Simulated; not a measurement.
# LiNbO2: the cost of one run

Computed with an electronic-structure code (DFT PBE, scalar-relativistic, plane waves, PAW, unless a step's input says otherwise).

**1. The system as given**

It takes space group P6_3/mmc (No. 194, hexagonal). The conventional cell has a = 2.921 Å, b = 2.921 Å, c = 10.459 Å, α = 90.00°, β = 90.00°, γ = 120.00°. Li (site symmetry -3m) has 6 O at 2.16 Å in its first shell of neighbours. Around Nb (site symmetry -6m2) lie 6 O at 2.11 Å. O (site symmetry 3m) is surrounded by 3 Nb at 2.11 Å and 3 Li at 2.16 Å.

Structure file:

```cif
data_structure
_symmetry_space_group_name_H-M 'P 1'
_symmetry_Int_Tables_number 1
_cell_length_a 5.8420
_cell_length_b 5.8420
_cell_length_c 10.4590
_cell_angle_alpha 90.000
_cell_angle_beta 90.000
_cell_angle_gamma 120.000
_cell_volume 309.13
loop_
_atom_site_label
_atom_site_type_symbol
_atom_site_fract_x
_atom_site_fract_y
_atom_site_fract_z
_atom_site_occupancy
Li1 Li 0.00000 0.00000 0.00000 1
Li2 Li 0.00000 0.50000 0.00000 1
Li3 Li 0.50000 0.00000 0.00000 1
Li4 Li 0.50000 0.50000 0.00000 1
Li5 Li 0.00000 0.00000 0.50000 1
Li6 Li 0.00000 0.50000 0.50000 1
Li7 Li 0.50000 0.00000 0.50000 1
Li8 Li 0.50000 0.50000 0.50000 1
Nb1 Nb 0.16667 0.33333 0.75000 1
Nb2 Nb 0.16667 0.83333 0.75000 1
Nb3 Nb 0.66667 0.33333 0.75000 1
Nb4 Nb 0.66667 0.83333 0.75000 1
Nb5 Nb 0.33333 0.16667 0.25000 1
Nb6 Nb 0.33333 0.66667 0.25000 1
Nb7 Nb 0.83333 0.16667 0.25000 1
Nb8 Nb 0.83333 0.66667 0.25000 1
O1 O 0.16667 0.33333 0.12850 1
O2 O 0.16667 0.83333 0.12850 1
O3 O 0.66667 0.33333 0.12850 1
O4 O 0.66667 0.83333 0.12850 1
O5 O 0.33333 0.16667 0.62850 1
O6 O 0.33333 0.66667 0.62850 1
O7 O 0.83333 0.16667 0.62850 1
O8 O 0.83333 0.66667 0.62850 1
O9 O 0.16667 0.33333 0.37150 1
O10 O 0.16667 0.83333 0.37150 1
O11 O 0.66667 0.33333 0.37150 1
O12 O 0.66667 0.83333 0.37150 1
O13 O 0.33333 0.16667 0.87150 1
O14 O 0.33333 0.66667 0.87150 1
O15 O 0.83333 0.16667 0.87150 1
O16 O 0.83333 0.66667 0.87150 1
```

The runs take a perfect supercell of 32 atoms; the defect goes to fractional position (0.167, 0.333, 0.129).

**2. The perfect supercell**

input.yaml

```yaml
crystal:
  lattice:
    - [5.842, 0.0, 0.0]
    - [-2.921, 5.05932, 0.0]
    - [0.0, 0.0, 10.459]
  atoms:
    - { symbol: Li, position: [0.0, 0.0, 0.0] }
    - { symbol: Li, position: [0.0, 0.5, 0.0] }
    - { symbol: Li, position: [0.5, 0.0, 0.0] }
    - { symbol: Li, position: [0.5, 0.5, 0.0] }
    - { symbol: Li, position: [0.0, 0.0, 0.5] }
    - { symbol: Li, position: [0.0, 0.5, 0.5] }
    - { symbol: Li, position: [0.5, 0.0, 0.5] }
    - { symbol: Li, position: [0.5, 0.5, 0.5] }
    - { symbol: Nb, position: [0.166667, 0.333333, 0.75] }
    - { symbol: Nb, position: [0.166667, 0.833333, 0.75] }
    - { symbol: Nb, position: [0.666667, 0.333333, 0.75] }
    - { symbol: Nb, position: [0.666667, 0.833333, 0.75] }
    - { symbol: Nb, position: [0.333333, 0.166667, 0.25] }
    - { symbol: Nb, position: [0.333333, 0.666667, 0.25] }
    - { symbol: Nb, position: [0.833333, 0.166667, 0.25] }
    - { symbol: Nb, position: [0.833333, 0.666667, 0.25] }
    - { symbol: O, position: [0.166667, 0.333333, 0.1285] }
    - { symbol: O, position: [0.166667, 0.833333, 0.1285] }
    - { symbol: O, position: [0.666667, 0.333333, 0.1285] }
    - { symbol: O, position: [0.666667, 0.833333, 0.1285] }
    - { symbol: O, position: [0.333333, 0.166667, 0.6285] }
    - { symbol: O, position: [0.333333, 0.666667, 0.6285] }
    - { symbol: O, position: [0.833333, 0.166667, 0.6285] }
    - { symbol: O, position: [0.833333, 0.666667, 0.6285] }
    - { symbol: O, position: [0.166667, 0.333333, 0.3715] }
    - { symbol: O, position: [0.166667, 0.833333, 0.3715] }
    - { symbol: O, position: [0.666667, 0.333333, 0.3715] }
    - { symbol: O, position: [0.666667, 0.833333, 0.3715] }
    - { symbol: O, position: [0.333333, 0.166667, 0.8715] }
    - { symbol: O, position: [0.333333, 0.666667, 0.8715] }
    - { symbol: O, position: [0.833333, 0.166667, 0.8715] }
    - { symbol: O, position: [0.833333, 0.666667, 0.8715] }
basis:
  ecutwfc: 420
  fft_grid_basis: typed
kpoints:
  mp_grid: { grid: [3, 3, 1] }
hamiltonian:
  xc: pbe
  pseudopotentials: { kind: paw }
scf:
  occupations: { method: gaussian, width: 0.05 }
output:
  forces: true
  stress: false
  eigenvalues: true
  bader: false
  write_density: true
  volumetric_format: npy
```

Started as:

```bash
$ dft run input.yaml --threads 4 --pin off --max-ram 10240MiB --backend cpu --events-out ev --progress --plain --runs-dir out
```

Q: Estimate wall time and peak memory on 4 threads of Arm Neoverse V1, shared host.

About 2 s, with a peak of 0.88 GiB.
